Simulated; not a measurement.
# BeH+ (singlet): correlated methods under varied settings at distance Be1–H2 = 1.222 Å

Aim: run BeH+ (singlet) at one geometry under a spread of methods and options, and see what each costs and gives.

Program: an electronic-structure code, Gaussian basis. Level of theory: the settings change from run to run. These are calculated values, not measurements.

41 further runs of the same task are left out: 21 for a known fault of the program, 15 that didn't finish, 5 set aside as unsound or not needed. Runs told in other sessions of the task aren't counted.

## (1) What is computed

The geometry derives from a PBE0/def2-TZVP stationary point (not a proven minimum). One bond is set to the value named and the two fragments are kept rigid.

2 atoms, charge 1, spin multiplicity 1.

Atoms are counted from 1 here; the program's logs count them from 0.

Bond lengths: Be1–H2 1.222 Å.

## (2) HF/pcseg-2

in.yaml

```yaml
crystal:
  periodic: [false, false, false]
  atoms:
    - {symbol: Be, position_ang: [0.000000, 0.000000, 0.000000]}
    - {symbol: H, position_ang: [0.000000, 0.000000, 1.222000]}
basis:
  gaussian: {orbitals: pcseg-2}
total_charge: 1
magnetization: {spin_polarized: false}
hamiltonian: {xc: hf}
scf: {lower_state_search: full}
output: {forces: true, orbitals: {seedname: orbitals}}
```

The run is started by

```console
> dft run in.yaml --threads 1 --pin off --events-out ev --progress --plain --max-ram 2393MiB
```

What it wrote:

```text
Functional definition: HF
  name "HF"
  cite "Fock, Z. Phys. 61, 126 (1930) doi:10.1007/BF01340294"
  parent pbe
  exchange = exact_x
  correlation = 0
204 factors; their error is unknown
mean field evaluation 1: about -403.8438 eV, gradient 7.5e0 eV
mean field evaluation 2: about -404.0292 eV, gradient 1.9e0 eV
mean field evaluation 4: about -404.0570 eV, gradient 6.7e-2 eV
mean field evaluation 8: about -404.0518 eV, gradient 1.2e-5 eV
mean field -404.05183994 eV, -14.8486312415 hartree, gradient 1.2e-5 eV, S^2 0.000000; 0 other end points of the search recorded, 0 dependent functions left out
the calculation of the forces begins
reference -404.05183994 eV, -14.8486312415 hartree; 2, 2 occupied and 27, 27 virtual orbitals, 204 factors
Total energy: -404.05183994 eV, -14.8486312415 hartree
Atom 0 at     0.000000     0.000000     0.000000 Å, force    -0.000000     0.000000    -1.887830 eV/Å
Atom 1 at     0.000000     0.000000     1.222000 Å, force     0.000000    -0.000000     1.887830 eV/Å
Dipole moment:    -0.000000     0.000000    -0.793241 e Å
```

It took 0.06 s on 1 thread of Intel Xeon at 2.80GHz, shared host.

## (3) CASCI(4,6)/x2c-TZVPPall

in.yaml

```yaml
crystal:
  periodic: [false, false, false]
  atoms:
    - {symbol: Be, position_ang: [0.000000, 0.000000, 0.000000]}
    - {symbol: H, position_ang: [0.000000, 0.000000, 1.222000]}
basis:
  gaussian: {orbitals: x2c-TZVPPall}
total_charge: 1
correlation: {active_space: {window: {electrons: 4, orbitals: 6}, fixed_orbitals: true, states: [{multiplicity: 1, weights: [0.5, 0.5, 0.5]}, {multiplicity: 3, weights: [1]}]}}
output: {forces: true}
```

Same command.

What it wrote:

```text
Functional definition: HF
  name "HF"
  cite "Fock, Z. Phys. 61, 126 (1930) doi:10.1007/BF01340294"
  parent pbe
  exchange = exact_x
  correlation = 0
424 factors; integrals over basis functions are off by at most 1.7e-7 eV
mean field evaluation 1: about -403.9113 eV, gradient 8.5e0 eV
mean field evaluation 2: about -403.9122 eV, gradient 8.5e0 eV
mean field evaluation 4: about -404.1208 eV, gradient 4.4e-1 eV
mean field evaluation 8: about -404.1234 eV, gradient 2.7e-4 eV
mean field -404.12337780 eV, -14.8512602096 hartree, gradient 5.4e-7 eV, S^2 0.000000; 0 other end points of the search recorded, 0 dependent functions left out
reference -404.12337780 eV, -14.8512602096 hartree; 2, 2 occupied and 31, 31 virtual orbitals, 424 factors
state -404.20935393 eV, -14.8544197738 hartree
state -398.44415108 eV, -14.6425524772 hartree
state -395.76572065 eV, -14.5441219744 hartree
state -399.16315502 eV, -14.6689753845 hartree
the calculation of the forces begins
Total energy: -399.34910714 eV, -14.6758089989 hartree
Relativity: scalar
Atom 0 at     0.000000     0.000000     0.000000 Å, force    -0.000000    -0.000000    -5.614933 eV/Å
Atom 1 at     0.000000     0.000000     1.222000 Å, force     0.000000     0.000000     5.614933 eV/Å
Dipole moment:    -0.000000    -0.000000     0.193822 e Å
```

It took 0.24 s on 1 thread of Intel Xeon at 2.80GHz, shared host.

From the report: 69 determinants; active occupations (of the averaged states) 2.00, 1.20, 0.60, 0.20, 0.00, 0.00.

## (4) FCI/def2-TZVP

in.yaml

```yaml
crystal:
  periodic: [false, false, false]
  atoms:
    - {symbol: Be, position_ang: [0.000000, 0.000000, 0.000000]}
    - {symbol: H, position_ang: [0.000000, 0.000000, 1.222000]}
basis:
  gaussian: {orbitals: def2-TZVP}
total_charge: 1
hamiltonian: {pseudopotentials: {relativity: none}}
correlation: {method: fci, electrons: valence}
scf: {lower_state_search: off}
```

Launched as before.

What it wrote:

```text
Functional definition: HF
  name "HF"
  cite "Fock, Z. Phys. 61, 126 (1930) doi:10.1007/BF01340294"
  parent pbe
  exchange = exact_x
  correlation = 0
these checks for a lower state are left out or cut short: stability, starts, cluster_reference, orbital_swaps, neighbouring_geometries, increment
362 factors; integrals over basis functions are off by at most 2.6e-7 eV
mean field evaluation 1: about -403.8411 eV, gradient 8.5e0 eV
mean field evaluation 2: about -403.8420 eV, gradient 8.5e0 eV
mean field evaluation 4: about -404.0503 eV, gradient 4.3e-1 eV
mean field evaluation 8: about -404.0529 eV, gradient 2.6e-4 eV
mean field -404.05293888 eV, -14.8486716268 hartree, gradient 6.6e-7 eV, S^2 0.000000; 0 other end points of the search recorded, 0 dependent functions left out
reference -404.05293888 eV, -14.8486716268 hartree; 2, 2 occupied and 23, 23 virtual orbitals, 362 factors
state -405.82108491 eV, -14.9136497951 hartree
Total energy: -405.82108491 eV, -14.9136497951 hartree
Checks for a lower state left out: stability, starts, cluster_reference, orbital_swaps, neighbouring_geometries, increment
```

Run time: 0.51 s. Hardware: 1 thread of Intel Xeon at 2.80GHz, shared host.

From the report: 25,092 determinants, symmetry A1.

## (5) MRCISD+Q(relaxed)(4,6)/aug-cc-pVDZ

in.yaml

```yaml
crystal:
  periodic: [false, false, false]
  atoms:
    - {symbol: Be, position_ang: [0.000000, 0.000000, 0.000000]}
    - {symbol: H, position_ang: [0.000000, 0.000000, 1.222000]}
basis:
  gaussian: {orbitals: aug-cc-pVDZ}
total_charge: 1
hamiltonian: {pseudopotentials: {relativity: scalar}}
correlation: {method: fic_mrcisd_q_relaxed, electrons: all, active_space: {window: {electrons: 4, orbitals: 6}, states: [{multiplicity: 1, weights: [0.5, 1, 1, 1]}, {multiplicity: 3, weights: [1]}]}}
scf: {lower_state_search: light}
```

Same command.

What it wrote:

```text
Functional definition: HF
  name "HF"
  cite "Fock, Z. Phys. 61, 126 (1930) doi:10.1007/BF01340294"
  parent pbe
  exchange = exact_x
  correlation = 0
502 factors; integrals over basis functions are off by at most 8.4e-8 eV
mean field evaluation 1: about -403.8561 eV, gradient 7.0e0 eV
mean field evaluation 2: about -403.8669 eV, gradient 7.0e0 eV
mean field evaluation 4: about -404.0701 eV, gradient 3.8e-1 eV
mean field evaluation 8: about -404.0714 eV, gradient 1.0e-3 eV
mean field -404.07144158 eV, -14.8493515884 hartree, gradient 8.7e-7 eV, S^2 0.000000; 0 other end points of the search recorded, 0 dependent functions left out
reference -404.07144158 eV, -14.8493515884 hartree; 2, 2 occupied and 30, 30 virtual orbitals, 502 factors
state -404.52206505 eV, -14.8659116957 hartree
state -399.31897865 eV, -14.6747017972 hartree
state -397.13708265 eV, -14.5945185984 hartree
state -397.13708265 eV, -14.5945185983 hartree
contracted CI cycle   1: correlation -0.00000000 eV, -0.0000000000 hartree, residual 6.01e0 eV
contracted CI cycle   2: correlation -0.48706233 eV, -0.0178992105 hartree, residual 1.26e0 eV
contracted CI cycle   3: correlation -0.51134799 eV, -0.0187916921 hartree, residual 6.31e-1 eV
contracted CI cycle   4: correlation -0.51702420 eV, -0.0190002888 hartree, residual 1.70e-1 eV
contracted CI cycle   5: correlation -0.51750849 eV, -0.0190180862 hartree, residual 4.17e-2 eV
contracted CI cycle   6: correlation -0.51753060 eV, -0.0190188989 hartree, residual 9.39e-3 eV
contracted CI cycle   7: correlation -0.51753201 eV, -0.0190189505 hartree, residual 2.88e-3 eV
contracted CI cycle   8: correlation -0.51753213 eV, -0.0190189550 hartree, residual 8.60e-4 eV
state -404.52206505 eV, -14.8659116957 hartree; corrected -405.04515391 eV, -14.8851348568 hartree
contracted CI cycle   1: correlation 0.00000000 eV, 0.0000000000 hartree, residual 4.22e0 eV
contracted CI cycle   2: correlation -0.18425145 eV, -0.0067711161 hartree, residual 7.96e-1 eV
contracted CI cycle   3: correlation -0.17680214 eV, -0.0064973587 hartree, residual 5.87e-1 eV
contracted CI cycle   4: correlation -0.18164041 eV, -0.0066751618 hartree, residual 3.27e-1 eV
contracted CI cycle   5: correlation -0.18328867 eV, -0.0067357344 hartree, residual 8.45e-2 eV
contracted CI cycle   6: correlation -0.18341283 eV, -0.0067402970 hartree, residual 3.14e-2 eV
contracted CI cycle   7: correlation -0.18343709 eV, -0.0067411887 hartree, residual 1.93e-2 eV
contracted CI cycle   8: correlation -0.18344226 eV, -0.0067413787 hartree, residual 1.22e-2 eV
contracted CI cycle   9: correlation -0.18344388 eV, -0.0067414382 hartree, residual 6.74e-3 eV
contracted CI cycle  10: correlation -0.18344379 eV, -0.0067414351 hartree, residual 4.27e-3 eV
contracted CI cycle  11: correlation -0.18344399 eV, -0.0067414422 hartree, residual 8.56e-4 eV
state -399.31897865 eV, -14.6747017972 hartree; corrected -399.50301578 eV, -14.6814650371 hartree
contracted CI cycle   1: correlation 0.00000000 eV, 0.0000000000 hartree, residual 3.64e0 eV
contracted CI cycle   2: correlation -0.17119488 eV, -0.0062912957 hartree, residual 8.42e-1 eV
contracted CI cycle   3: correlation -0.18108368 eV, -0.0066547026 hartree, residual 1.94e-1 eV
contracted CI cycle   4: correlation -0.18173378 eV, -0.0066785934 hartree, residual 6.32e-2 eV
contracted CI cycle   5: correlation -0.18179947 eV, -0.0066810074 hartree, residual 1.74e-2 eV
contracted CI cycle   6: correlation -0.18180588 eV, -0.0066812429 hartree, residual 5.33e-3 eV
contracted CI cycle   7: correlation -0.18180622 eV, -0.0066812555 hartree, residual 1.14e-3 eV
contracted CI cycle   8: correlation -0.18180624 eV, -0.0066812561 hartree, residual 2.65e-4 eV
contracted CI cycle   1: correlation 0.00000000 eV, 0.0000000000 hartree, residual 3.64e0 eV
contracted CI cycle   2: correlation -0.17119488 eV, -0.0062912957 hartree, residual 8.42e-1 eV
contracted CI cycle   3: correlation -0.18108368 eV, -0.0066547026 hartree, residual 1.94e-1 eV
contracted CI cycle   4: correlation -0.18173378 eV, -0.0066785934 hartree, residual 6.32e-2 eV
contracted CI cycle   5: correlation -0.18179947 eV, -0.0066810074 hartree, residual 1.74e-2 eV
contracted CI cycle   6: correlation -0.18180588 eV, -0.0066812429 hartree, residual 5.33e-3 eV
contracted CI cycle   7: correlation -0.18180622 eV, -0.0066812555 hartree, residual 1.14e-3 eV
contracted CI cycle   8: correlation -0.18180624 eV, -0.0066812561 hartree, residual 2.65e-4 eV
state -397.13708265 eV, -14.5945185984 hartree; corrected -397.31978880 eV, -14.6012329255 hartree
state -397.13708265 eV, -14.5945185983 hartree; corrected -397.31978880 eV, -14.6012329255 hartree
state -400.32771744 eV, -14.7117722642 hartree
contracted CI cycle   1: correlation 0.00000000 eV, 0.0000000000 hartree, residual 3.02e0 eV
contracted CI cycle   2: correlation -0.07732103 eV, -0.0028414955 hartree, residual 4.83e-1 eV
contracted CI cycle   3: correlation -0.08026168 eV, -0.0029495623 hartree, residual 1.15e-1 eV
contracted CI cycle   4: correlation -0.08046993 eV, -0.0029572153 hartree, residual 3.02e-2 eV
contracted CI cycle   5: correlation -0.08048963 eV, -0.0029579393 hartree, residual 1.14e-2 eV
contracted CI cycle   6: correlation -0.08049136 eV, -0.0029580029 hartree, residual 2.86e-3 eV
contracted CI cycle   7: correlation -0.08049151 eV, -0.0029580084 hartree, residual 8.45e-4 eV
state -400.32771744 eV, -14.7117722642 hartree; corrected -400.40835982 eV, -14.7147358169 hartree
Total energy: -399.34967337 eV, -14.6758298074 hartree
Relativity: scalar
```

Run time: 1.6 s. Hardware: 1 thread of Intel Xeon at 2.80GHz, shared host.

From the report: 69 determinants; active occupations (of the averaged states) 2.00, 1.12, 0.42, 0.22, 0.22, 0.01.

(Part 1 of 2 ends here.)
